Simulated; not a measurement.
SnI3 under changes of volume

One of the cells (54.411 Å³/atom); the others are scaled copies at fixed shape and fractional positions:

```xyz
4
Lattice="6.0152 0.0000 0.0000 0.0000 6.0152 0.0000 0.0000 0.0000 6.0152" Properties=species:S:1:pos:R:3 pbc="T T T"
I     0.0000    3.0076    0.0000
I     0.0000    0.0000    3.0076
I     3.0076    0.0000    0.0000
Sn    0.0000    0.0000    0.0000
```

The cell comes from a database or a generator and needn't be the stable form of this composition.

| Property | Result |
| --- | --- |
| Program | unnamed code |
| Functional | PBE |
| Potentials or basis | built-in PAW |
| Cutoff | 420 eV (not typed: the program's choice for these potentials) |
| k mesh | 5 × 5 × 5 |
| Occupations | fermi-dirac, width 0.05 eV |
| Spin | no spin polarisation |

```tsv
volume (Å³/atom)	energy over the lowest point (meV/atom)	pressure (GPa)
51.146	19.94	1.6
52.235	10.81	1.1
53.323	4.65	0.7
54.411	?	?
55.499	0.00	0.0
56.588	1.04	-0.3
57.676	4.04	-0.6
```

Q: What does the run at 54.411 Å³/atom give?

A: Energy over the lowest point 1.14 meV/atom; pressure 0.3 GPa.

Worked out: A Birch-Murnaghan fit of order 3 (a polynomial in V^(-2/3)) to the other rows has its minimum at 55.50 Å³/atom with B0 = V·E''(V) = 16.2 GPa and B' = 4.2. It gives 1.12 meV/atom at 54.411 Å³/atom, against the run's 1.14, and -dE/dV = 0.3 GPa, against 0.3.

Energies are extrapolated to zero smearing.

Caveats: an odd number of electrons without spin polarisation forces a metal; a magnetic or distorted state may lie lower.

Time and hardware: 7 timed runs behind this (PBE single point; inputs of 4 atoms) took 1.9 to 3.3 s of wall time each (median 2.3 s), on 2 threads of Arm Neoverse V2. Launch command: `dft run input.yaml --threads 2 --pin off --max-ram 5120MiB --backend cpu --events-out ev --progress --plain --runs-dir out`. The hosts were shared, so the times are rough. The program was a development build.
